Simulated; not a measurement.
# Co2Cl: one candidate of a structure search, part 4 of 4

The task: take a trial cell of Co2Cl to zero force and stress.

DFT PBE, scalar-relativistic, plane waves, PAW. Earlier steps stand in the parts before.

### Step 5. Relaxing again on a mesh for the new cell

Contents of input.yaml:

```yaml
crystal:
  lattice:
    - [4.1915112221, 0.0, 0.0]
    - [0.0, 4.1915112221, 0.0]
    - [0.0, 0.0, 2.9152486938]
  atoms:
    - { symbol: Co, position: [0.0, 0.5, 0.0], spin: 1.64 }
    - { symbol: Co, position: [0.5, 0.0, 0.0], spin: 1.64 }
    - { symbol: Cl, position: [0.0, 0.0, 0.0] }
basis:
  ecutwfc: 420
kpoints:
  mp_grid: { grid: [12, 12, 16] }
hamiltonian:
  xc: pbe
scf:
  occupations: { method: gaussian, width: 0.1 }
output:
  forces: true
  stress: true
  eigenvalues: true
  populations: true
  write_density: true
  write_potential: true
  elf: true
  volumetric_format: npy
magnetization:
  spin_polarized: true
relax:
  adjacent_minimum: "off"
  f_tol: 0.01
  max_steps: 80
  cell: { stress_tol: 0.05 }
```

Command:

```sh
$ dft run input.yaml --threads 1 --pin off --max-ram 2048MiB --backend cpu --events-out ev --progress --plain --runs-dir out
```

The program printed:

```text
Warning: RAYON_NUM_THREADS=1 ignored (pool sized by the plan → 1); use --threads N
Engine: dft, x86_64-unknown-linux-gnu
Pseudopotentials: kind: paw
Pseudopotential: Co, paw, valence charge 17, recommended cutoff 420 eV (normal), Co.paw
Pseudopotential: Cl, paw, valence charge 7, recommended cutoff 420 eV (normal), Cl.paw
Functional definition: PBE
  parameter kappa = 0.804
  parameter beta = 0.06672455060314922
  exchange = pbe_x(kappa = kappa, mu = beta*pi^2/3)
  correlation = pbe_c(beta = beta)
Crystal: 3 atoms, lattice volume = 51.217 Å³
Basis set: ecut = 420 eV, 981 PW (Γ), exchange–correlation on 60×60×40 points (8 copies of the dense FFT grid, shifted against one another)
Bands: 27, of which v1, the nominal top of the filled ones, is band 21 counted from 1 (20 counted from 0)
Symmetry: 16 space group operations
Space group: P4/mmm (ITA 123), of the structure as read, at distance tolerance 3.7e-5 Å
Magnetic group: BNS 123.339 (UNI 999), of the structure as read, at distance tolerance 3.7e-5 Å
k-points: 252 of 2304
Non-local potential: Co, projectors of the file, l = 0: 3, l = 1: 2, l = 2: 3, l = 3: 1
Non-local potential: Cl, projectors of the file, l = 0: 2, l = 1: 2, l = 2: 2
PAW form: soft (Blöchl's): semilocal exchange-correlation on the pseudo side does not see the compensation charge
PAW one-centre angular grid: Co, 590 points (default); XC on 64 Gauss nodes
PAW one-centre angular grid: Cl, 110 points (default); XC on 64 Gauss nodes
Initial density: superposition of atomic densities (chi_scale 0.1, normalization cell, long waves kept (reshape's long-wave potential 0.02 eV rms))
Starting moments: Σ|m| = 3.28 μB on 2 of 3 sites
Initial wavefunctions: pseudopotential atomic-orbital guess
Functional: x = pbe(κ = 0.804, μ = 0.2195149727645171), c = pbe(β = 0.06672455060314922)
SCF iter   1: F=—  HF=-11325.972693 eV  |F-HF|=—  |Δ(HF+E_count)|=         —  Δρ=8.67e-2 (↑8.67e-2 ↓8.44e-2)  dr2=1.57e1  dr2_m=5.30e-2  M=2.820 μB ∫|m|=3.085 μB  β_m=0.30  ethr=3.10e-3  ⟨swp⟩=5.7  Hψ=55057  notcnv=0
Mixer restart at iter 1: flushing history
preconditioner: auto → Kerker (q_TF=auto, 2.629 Å⁻¹)  [metal: Δε(μ)=0.003 eV  Ē_g=7.677 eV  σ=0.100 eV  W_gap=0.02  n_scr=18 (ndim 8)  ℏωp=25.9 eV  f_vac=0.022  D(μ)=4.65/eV (n_scr^D=62)]
spin=Collinear: Kerker preconditioning applied to the charge; magnetization (m = ρ↑ − ρ↓) channel mixes plain (no charge-response kernel on spin).
SCF iter   2: F=—  HF=-11328.061648 eV  |F-HF|=—  |Δ(HF+E_count)|=    2.09e0  Δρ=3.50e-2 (↑3.50e-2 ↓3.42e-2)  dr2=4.11e0  dr2_m=3.46e-2  M=2.922 μB ∫|m|=3.197 μB  β_m=0.39  ethr=3.10e-3  ⟨swp⟩=3.0  Hψ=32832  notcnv=0  defer=602
SCF iter   3: F=—  HF=-11328.794850 eV  |F-HF|=—  |Δ(HF+E_count)|=   7.33e-1  Δρ=1.96e-2 (↑1.96e-2 ↓1.84e-2)  dr2=1.32e0  dr2_m=1.21e-2  M=2.962 μB ∫|m|=3.255 μB  β_m=0.50  ethr=3.10e-3  ⟨swp⟩=2.8  Hψ=24767  notcnv=0  defer=607
SCF iter   4: F=—  HF=-11328.895184 eV  |F-HF|=—  |Δ(HF+E_count)|=   1.00e-1  Δρ=1.19e-2 (↑1.06e-2 ↓1.19e-2)  dr2=1.25e-1  dr2_m=2.64e-3  M=2.959 μB ∫|m|=3.306 μB  β_m=0.75  ethr=3.10e-3  ⟨swp⟩=3.0  Hψ=25664  notcnv=0  defer=625
SCF iter   5: F=—  HF=-11328.916571 eV  |F-HF|=—  |Δ(HF+E_count)|=         —  Δρ=7.76e-3 (↑2.31e-3 ↓7.76e-3)  dr2=2.70e-2  dr2_m=5.50e-3  M=2.983 μB ∫|m|=3.359 μB  β_m=0.75  ethr=3.06e-4  ⟨swp⟩=2.1  Hψ=25657  notcnv=0  defer=619
Mixer restart at iter 5: flushing history
SCF iter   6: F=—  HF=-11328.927563 eV  |F-HF|=—  |Δ(HF+E_count)|=   1.10e-2  Δρ=4.98e-3 (↑4.98e-3 ↓2.61e-3)  dr2=1.19e-2  dr2_m=1.67e-3  M=2.989 μB ∫|m|=3.369 μB  β_m=0.72  ethr=6.59e-5  ⟨swp⟩=2.0  Hψ=26525  notcnv=0  defer=619
SCF iter   7: F=—  HF=-11328.925452 eV  |F-HF|=—  |Δ(HF+E_count)|=   2.11e-3  Δρ=3.52e-3 (↑1.68e-3 ↓3.52e-3)  dr2=8.14e-3  dr2_m=5.61e-4  M=2.990 μB ∫|m|=3.375 μB  β_m=0.69  ethr=2.91e-5  ⟨swp⟩=2.0  Hψ=27534  notcnv=0  defer=615
SCF iter   8: F=—  HF=-11328.925466 eV  |F-HF|=—  |Δ(HF+E_count)|=   1.40e-5  Δρ=7.21e-4 (↑4.37e-4 ↓7.21e-4)  dr2=3.48e-4  dr2_m=5.91e-5  M=2.992 μB ∫|m|=3.381 μB  β_m=0.84  ethr=1.98e-5  ⟨swp⟩=2.1  Hψ=20741  notcnv=0  defer=604
SCF iter   9: F=—  HF=-11328.925615 eV  |F-HF|=—  |Δ(HF+E_count)|=   1.49e-4  Δρ=2.57e-4 (↑9.96e-5 ↓2.57e-4)  dr2=4.48e-5  dr2_m=6.55e-6  M=2.993 μB ∫|m|=3.383 μB  β_m=0.92  ethr=8.50e-7  ⟨swp⟩=2.1  Hψ=19159  notcnv=0  defer=604
SCF iter  10: F=—  HF=-11328.925607 eV  |F-HF|=—  |Δ(HF+E_count)|=   8.05e-6  Δρ=1.73e-4 (↑1.36e-4 ↓1.73e-4)  dr2=3.18e-5  dr2_m=6.78e-7  M=2.994 μB ∫|m|=3.384 μB  β_m=0.96  ethr=1.09e-7  ⟨swp⟩=2.1  Hψ=19558  notcnv=0  defer=604
SCF iter  11: F=—  HF=-11328.925606 eV  |F-HF|=—  |Δ(HF+E_count)|=   1.28e-6  Δρ=3.83e-5 (↑1.70e-5 ↓3.83e-5)  dr2=9.02e-7  dr2_m=9.33e-8  M=2.994 μB ∫|m|=3.384 μB  β_m=0.98  ethr=7.75e-8  ⟨swp⟩=2.0  Hψ=17836  notcnv=0  defer=604
SCF iter  12: F=—  HF=-11328.925607 eV  |F-HF|=—  |Δ(HF+E_count)|=   5.97e-7  Δρ=8.01e-6 (↑6.73e-6 ↓8.01e-6)  dr2=7.81e-8  dr2_m=2.07e-9  M=2.994 μB ∫|m|=3.384 μB  β_m=0.99  ethr=2.20e-9  ⟨swp⟩=2.0  Hψ=18301  notcnv=0  defer=604
iter 13 did not close the SCF: its close was put off until two iterations running show no level that it waits for move by more than its bar (scf_convergence_deferred on its scf_iter line)
SCF iter  13: F=-11328.925607 eV  HF=-11328.925607 eV  |F-HF|=1.39e-8  |Δ(HF+E_count)|=   5.22e-8  Δρ=4.39e-6 (↑3.24e-6 ↓4.39e-6)  dr2=2.65e-8  dr2_m=2.08e-10  M=2.994 μB ∫|m|=3.384 μB  β_m=1.00  ethr=1.91e-10  ⟨swp⟩=11.3  Hψ=93717  notcnv=0
iter 14 did not close the SCF: its close was put off until two iterations running show no level that it waits for move by more than its bar (scf_convergence_deferred on its scf_iter line)
SCF iter  14: F=-11328.925607 eV  HF=-11328.925607 eV  |F-HF|=1.60e-10  |Δ(HF+E_count)|=  4.37e-11  Δρ=4.85e-7 (↑3.73e-7 ↓4.85e-7)  dr2=4.63e-10  dr2_m=7.81e-12  M=2.994 μB ∫|m|=3.384 μB  β_m=1.00  ethr=6.46e-11  ⟨swp⟩=5.6  Hψ=71507  notcnv=0
SCF iter  15: F=-11328.925607 eV  HF=-11328.925607 eV  |F-HF|=1.09e-11  |Δ(HF+E_count)|=  2.55e-10  Δρ=3.26e-7 (↑1.41e-7 ↓3.26e-7)  dr2=9.27e-11  dr2_m=7.54e-12  M=2.994 μB ∫|m|=3.384 μB  ethr=1.13e-12  ⟨swp⟩=4.4  Hψ=61477  notcnv=0
SCF 1 converged in 15 iterations: F = -11328.925607 eV  dr2 = 9.27e-11
relax step   1: F+E_penalty+E_count = -11328.92560667 eV  Δ(F+E_penalty+E_count) = +0.000e0 eV  max|allowed force component| = 9.309e-29 eV/Å  Δτ_max = 0.0000 Å  P = +0.019 GPa  Ω = 51.217 Å³  (15 SCF iters, dr2 threshold 1.00e-7 eV, accepted)
Initial density: handed on by an earlier stage of this run
Starting moments: Σ|m| = 3.28 μB on 2 of 3 sites; this step starts from the density that it was given
Initial wavefunctions: pseudopotential atomic-orbital guess (no wavefunctions were taken with the density)
iter 1 solved again at ethr=3.75e-7 eV; its pass at ethr=3.10e-3 eV (dr2=1.54e-4 eV) is discarded
SCF iter   1: F=—  HF=-11328.925606 eV  |F-HF|=—  |Δ(HF+E_count)|=         —  Δρ=7.07e-7 (↑7.07e-7 ↓6.40e-7)  dr2=1.04e-9  dr2_m=1.40e-11  M=2.994 μB ∫|m|=3.384 μB  β_m=0.65  ethr=3.75e-7  ⟨swp⟩=3.0  Hψ=95860  notcnv=0
eigensolver tolerance schedule: the retry pair's looser diagonalisation over-reported the residual by 147094.90 of it (diagonalisation noise at an unbounded share of the residual, at the tolerance the schedule requests for it); recorded, not acted on — ethr = c·dr2/N_el stays at c = 1.0e-1
preconditioner: auto → none  [metal: Δε(μ)=0.004 eV  Ē_g=8.280 eV  σ=0.100 eV  W_gap=0.02  n_scr=4 (ndim 8)  ℏωp=25.9 eV  f_vac=0.026  D(μ)=3.57/eV (n_scr^D=38)]
SCF iter   2: F=—  HF=-11328.925607 eV  |F-HF|=—  |Δ(HF+E_count)|=   2.78e-7  Δρ=9.36e-7 (↑9.36e-7 ↓8.73e-7)  dr2=2.26e-9  dr2_m=5.44e-12  M=2.994 μB ∫|m|=3.384 μB  β_m=0.30  ethr=2.55e-12  ⟨swp⟩=3.4  Hψ=34875  notcnv=0
SCF iter   3: F=—  HF=-11328.925607 eV  |F-HF|=—  |Δ(HF+E_count)|=  6.62e-10  Δρ=3.69e-7 (↑3.69e-7 ↓3.41e-7)  dr2=3.07e-10  dr2_m=1.78e-12  M=2.994 μB ∫|m|=3.384 μB  β_m=0.54  ethr=2.55e-12  ⟨swp⟩=2.0  Hψ=19528  notcnv=0
SCF iter   4: F=—  HF=-11328.925607 eV  |F-HF|=—  |Δ(HF+E_count)|=  7.46e-11  Δρ=2.12e-7 (↑2.12e-7 ↓1.82e-7)  dr2=8.28e-11  dr2_m=1.60e-12  M=2.994 μB ∫|m|=3.384 μB  β_m=0.77  ethr=1.00e-12  ⟨swp⟩=1.9  Hψ=14356  notcnv=0
SCF iter   5: F=—  HF=-11328.925607 eV  |F-HF|=—  |Δ(HF+E_count)|=  2.18e-11  Δρ=1.20e-7 (↑1.20e-7 ↓1.20e-7)  dr2=1.93e-11  dr2_m=1.19e-13  M=2.994 μB ∫|m|=3.384 μB  β_m=0.63  ethr=1.00e-12  ⟨swp⟩=2.0  Hψ=15947  notcnv=0
SCF iter   6: F=-11328.925607 eV  HF=-11328.925607 eV  |F-HF|=5.46e-12  |Δ(HF+E_count)|=    0.00e0  Δρ=7.38e-8 (↑3.33e-8 ↓7.38e-8)  dr2=3.89e-12  dr2_m=2.93e-13  M=2.994 μB ∫|m|=3.384 μB  ethr=1.00e-12  ⟨swp⟩=4.0  Hψ=55689  notcnv=0
SCF 2 converged in 6 iterations: F = -11328.925607 eV  dr2 = 3.89e-12
relax step   2: F+E_penalty+E_count = -11328.92560667 eV  Δ(F+E_penalty+E_count) = -2.728e-11 eV  max|allowed force component| = 9.230e-29 eV/Å  Δτ_max = 0.0000 Å  P = +0.019 GPa  Ω = 51.217 Å³  stress off target by 2.86e-2 GPa  SCF on the basis re-selected at this cell (its energy is not comparable with the rows above)  (6 SCF iters)
basis re-selected at this cell: Δ(F+E_penalty+E_count) = -2.728e-11 eV, ΔP = -0.000 GPa vs the last step (what re-selecting the basis moved, of the pressure what is left beyond the Pulay correction that the steps carried, after the strain that the cell walked since its last selection, with what the two solves' SCF thresholds leave and, on support functions, any second-order correction that the steps lacked; it is no measure of the basis error at this ecutwfc). This SCF's stress stands 2.86e-2 GPa from its target on what of the cell is left free (relax.cell.stress_tol is 5.00e-2 GPa) and its largest allowed force component is 9.23e-29 eV/Å (relax.f_tol is 1.00e-2 eV/Å): within both
SCF converged after 6 iterations
Magnetization: 2.9943 μB (21.9972 up, 19.0028 down)
Absolute magnetization: 3.3839 μB (∫|ρ↑−ρ↓|, with the PAW one-centre terms)
Spin contamination: 0.0683 ħ² per cell (⟨S²⟩ above its minimum at these occupations)
Per-site moments (μB) at R_I (Å): [(1.4923577606767648, 0.864499189558125), (1.4923577606767635, 0.864499189558125), (0.06320297908375548, 0.864499189558125)]
Free energy (F): -11328.925607 eV
Harris-Foulkes:  -11328.925607 eV  (|F-HF|=5.46e-12)
Internal energy: -11328.907733 eV  (E = F + TS)
E sigma→0 (E₀):  -11328.916670 eV
Entropy (-TS):   -0.017874 eV (-5.958 meV/atom)
Fermi energy:    10.263314 eV
--- Per-component energies (eV) ---
  E_band       = -763.952917
  E_kinetic    = 1065.808849
  E_local      = -7976.836153  (includes V_loc(G=0)·N_el)
  E_nonlocal   = 961.296055
  E_hartree    = 3354.546774
  E_xc         = -419.168202
  E_vxc        = -524.582854  (∫ρ·V_xc dr)
  E_paw        = -3704.245701  (= ΣΔE_a)
  E_vpaw       = -998.732428  (= ΣTr[D̂ρ^β])
  E_aug_tail   = 0.000287  (compensation charges beyond the density's cutoff)
  E_ewald      = -4610.309642
  E_smearing   = -0.017874  (= −TS)
  E_closure    = 0.000000  (closes the sum)
  Σ components = -11328.925607   (vs F -11328.925607, Δ=0.00e0)
--- Forces (eV/Å), atoms counted from 1 ---
  atom   1  Co    -0.00000000     0.00000000     0.00000000
  atom   2  Co    -0.00000000    -0.00000000    -0.00000000
  atom   3  Cl     0.00000000     0.00000000     0.00000000
  max |Σ_I F_I| component: 1.30e-28 eV/Å
--- Stress (GPa, compression-positive) ---
        0.028600      -0.000000      -0.000000
       -0.000000       0.028600      -0.000000
       -0.000000      -0.000000       0.001026
  P = ⅓ Tr σ = 0.0194 GPa (0.194 kbar)
--- Band table (eV; the first three rows and the last of 504) ---
  k-point 0 ↑: bands = ["-85.3510", "-85.3476", "-48.8694", "-48.8694", "-48.6420", "-48.6420", "-48.5143", "-48.5106", "-9.1486", "2.8358", "2.8358", "6.1964", "6.5366", "6.5958", "7.5905", "7.6280", "8.0885", "8.2935", "8.2935", "8.7368", "8.8097", "8.8097", "10.3628", "12.6335", "16.5251", "16.5251", "18.0528"]
  k-point 1 ↑: bands = ["-85.3509", "-85.3476", "-48.8693", "-48.8693", "-48.6419", "-48.6419", "-48.5154", "-48.5116", "-9.1208", "2.8609", "2.8609", "5.9164", "6.6036", "6.6576", "7.6085", "7.6918", "8.1238", "8.2601", "8.2601", "8.7377", "8.7904", "8.7904", "10.3787", "12.6709", "16.5934", "16.5934", "18.2713"]
  k-point 2 ↑: bands = ["-85.3507", "-85.3473", "-48.8691", "-48.8691", "-48.6416", "-48.6416", "-48.5184", "-48.5146", "-9.0401", "2.9341", "2.9341", "5.3325", "6.6262", "6.8517", "7.6501", "7.8442", "8.1632", "8.1632", "8.2353", "8.7367", "8.7367", "8.7403", "10.4268", "12.7879", "16.7890", "16.7890", "18.7508"]
  k-point 251 ↓: bands = ["-83.5463", "-83.5463", "-47.2246", "-47.1853", "-46.8473", "-46.8191", "-46.7335", "-46.7335", "-7.6225", "1.8035", "1.8035", "2.0907", "8.7844", "9.3502", "9.3502", "9.6300", "10.2780", "10.5346", "10.7583", "10.7583", "11.5011", "11.5011", "11.9714", "11.9714", "12.2126", "17.6333", "19.8618"]
--- Relaxed structure (1 steps of the walk, 1 accepted, 1 SCFs on fresh bases) ---
  F+E_penalty+E_count = -11328.92560667 eV   max|allowed force component| = 9.230e-29 eV/Å   (the final SCF, on the basis selected at the relaxed cell)
  cell:  # Å, volume = 51.2173 Å³
    - [4.1915112221, 0.0, 0.0]
    - [0.0, 4.1915112221, 0.0]
    - [0.0, 0.0, 2.9152486938]
  atoms:
    - { symbol: Co, position: [0.0, 0.5, 0.0] }
    - { symbol: Co, position: [0.5, 0.0, 0.0] }
    - { symbol: Cl, position: [0.0, 0.0, 0.0] }
--- Löwdin populations: 3 sites ---
  site symbol       q [e]    m [muB]
     0     Co     16.6860     1.5076
     1     Co     16.6860     1.5076
     2     Cl      7.0449     0.1362
  spilling = 0.014221 (of n_electrons = 41.000000)
```

Wall time 64 s (1 thread of Intel Xeon Platinum 8559C (Emerald Rapids), shared host); peak memory 0.8 GiB.

Step by step:

```csv
step,E - E(step 1) (eV/cell),largest force component (eV/Å),pressure (GPa),volume (Å³)
1,0.0000,0.0000,0.02,51.22
2,0.0000,0.0000,0.02,51.22
```

Step 1 is the start. Step 2 repeats the geometry before it on a plane-wave basis chosen anew for that cell, so its energy need not be comparable with the rows above.

|  | before | after | change |
| --- | --- | --- | --- |
| a (Å) | 4.192 | 4.192 | 0.0 % |
| b (Å) | 4.192 | 4.192 | 0.0 % |
| c (Å) | 2.915 | 2.915 | 0.0 % |
| volume (Å³/atom) | 17.07 | 17.07 | 0.0 % |
| shortest distance (Å) | 2.096 | 2.096 | 0.0 % |
| space group (0.01 Å) | P4/mmm | P4/mmm | same |

Forces and stress were held to the start's 16 operations: a distortion of lower symmetry was not tested.

Site by site:

| atom | moment in the atom's sphere (μB) | Löwdin electrons |
| --- | --- | --- |
| Co1 | 1.49 | 16.69 |
| Co2 | 1.49 | 16.69 |
| Cl3 | 0.06 | 7.04 |

The Löwdin counts miss 0.58 of the 41 electrons, which the atomic orbitals do not span, so they are no charges.

Density in a lattice plane of the grid's cell (edges 4.19 and 4.19 Å, at 0.000 of the third edge), which holds Co and Cl.

Values in e/Å³, 12 rows by 12 columns:
```
 1.30  1.70  1.21  0.61  1.14  8.12 18.45  8.12  1.14  0.61  1.21  1.70
 1.50  1.21  0.67  0.36  0.41  1.37  2.33  1.37  0.41  0.36  0.67  1.21
 0.78  0.61  0.36  0.21  0.18  0.25  0.31  0.25  0.18  0.21  0.36  0.61
 1.88  1.14  0.41  0.18  0.12  0.11  0.11  0.11  0.12  0.18  0.41  1.14
19.97  8.12  1.37  0.25  0.11  0.07  0.07  0.07  0.11  0.25  1.37  8.12
51.78 18.45  2.33  0.31  0.11  0.07  0.06  0.07  0.11  0.31  2.33 18.45
19.97  8.12  1.37  0.25  0.11  0.07  0.07  0.07  0.11  0.25  1.37  8.12
 1.88  1.14  0.41  0.18  0.12  0.11  0.11  0.11  0.12  0.18  0.41  1.14
 0.78  0.61  0.36  0.21  0.18  0.25  0.31  0.25  0.18  0.21  0.36  0.61
 1.50  1.21  0.67  0.36  0.41  1.37  2.33  1.37  0.41  0.36  0.67  1.21
 1.30  1.70  1.21  0.61  1.14  8.12 18.45  8.12  1.14  0.61  1.21  1.70
-0.15  1.30  1.50  0.78  1.88 19.97 51.78 19.97  1.88  0.78  1.50  1.30
```
Columns run along the first of these edges and rows up along the second, over one cell in 12 and 12 even steps from the bottom left corner. Atoms in the plane (fractional): Co at (0.00, 0.50), Co at (0.50, 0.00), Cl at (0.00, 0.00).

ELF in the same plane.

Values, 12 rows by 12 columns:
```
0.58 0.74 0.79 0.37 0.17 0.61 0.83 0.61 0.17 0.37 0.79 0.74
0.81 0.79 0.67 0.32 0.12 0.24 0.34 0.24 0.12 0.32 0.67 0.79
0.40 0.37 0.32 0.25 0.18 0.17 0.19 0.17 0.18 0.25 0.32 0.37
0.23 0.17 0.12 0.18 0.24 0.23 0.22 0.23 0.24 0.18 0.12 0.17
0.85 0.61 0.24 0.17 0.23 0.22 0.21 0.22 0.23 0.17 0.24 0.61
0.98 0.83 0.34 0.19 0.22 0.21 0.20 0.21 0.22 0.19 0.34 0.83
0.85 0.61 0.24 0.17 0.23 0.22 0.21 0.22 0.23 0.17 0.24 0.61
0.23 0.17 0.12 0.18 0.24 0.23 0.22 0.23 0.24 0.18 0.12 0.17
0.40 0.37 0.32 0.25 0.18 0.17 0.19 0.17 0.18 0.25 0.32 0.37
0.81 0.79 0.67 0.32 0.12 0.24 0.34 0.24 0.12 0.32 0.67 0.79
0.58 0.74 0.79 0.37 0.17 0.61 0.83 0.61 0.17 0.37 0.79 0.74
0.19 0.58 0.81 0.40 0.23 0.85 0.98 0.85 0.23 0.40 0.81 0.58
```
Columns run along the first of these edges and rows up along the second, over one cell in 12 and 12 even steps from the bottom left corner. Atoms in the plane (fractional): Co at (0.00, 0.50), Co at (0.50, 0.00), Cl at (0.00, 0.00).

Both are smooth fields of the valence electrons: close to the nuclei they are not physical.

Spin density (up less down) in a lattice plane of the grid's cell (edges 4.19 and 4.19 Å, at 0.000 of the third edge), which holds Co and Cl.

Ten even steps from '0' (-0.01 e/Å³) to '9' (5.87 e/Å³):
```
000000000025652000000000
000000000011111000000000
000000000000000000000000
000000000000000000000000
000000000000000000000000
000000000000000000000000
000000000000000000000000
211000000000000000000011
642000000000000000000024
973000000000000000000037
642000000000000000000024
211000000000000000000011
000000000000000000000000
000000000000000000000000
000000000000000000000000
000000000000000000000000
000000000000000000000000
000000000011111000000000
000000000025652000000000
000000000037973000000000
```
Columns run along the first of these edges and rows up along the second, over one cell in 24 and 20 even steps from the bottom left corner. Atoms in the plane (fractional): Co at (0.00, 0.50), Co at (0.50, 0.00), Cl at (0.00, 0.00).

The highest ELF values outside the cores: 0.86 in the shell around Cl, 0.7 Å from Cl.

### Step 6. What came out

This closing draws on all 4 parts. Changes of volume or cell count from the first structure of part 1.

```
                                                              quantity                                                                      value
                                symmetry at the end (tolerance 0.05 Å)                                               space group P4/mmm (No. 123)
                                                     conventional cell  a = 4.192 Å, b = 4.192 Å, c = 2.915 Å, α = 90.00°, β = 90.00°, γ = 90.00°
                                                                volume                                                              17.07 Å³/atom
energy over the elements (uncorrected; H, N, O, F and Cl as molecules)                                                              +0.94 eV/atom
                                                       gap on the mesh                                                               none (metal)
                                                          total moment                                                               2.99 μB/cell
```

**Reading.** The space group P4/mmm (No. 123) is kept, and the volume per atom shrinks by 12.9 % from the first guess. With a positive formation energy it can't be a ground state. No finished test with a distortion of lower symmetry is shown, so the end may be a saddle point. Other magnetic orders were not searched.
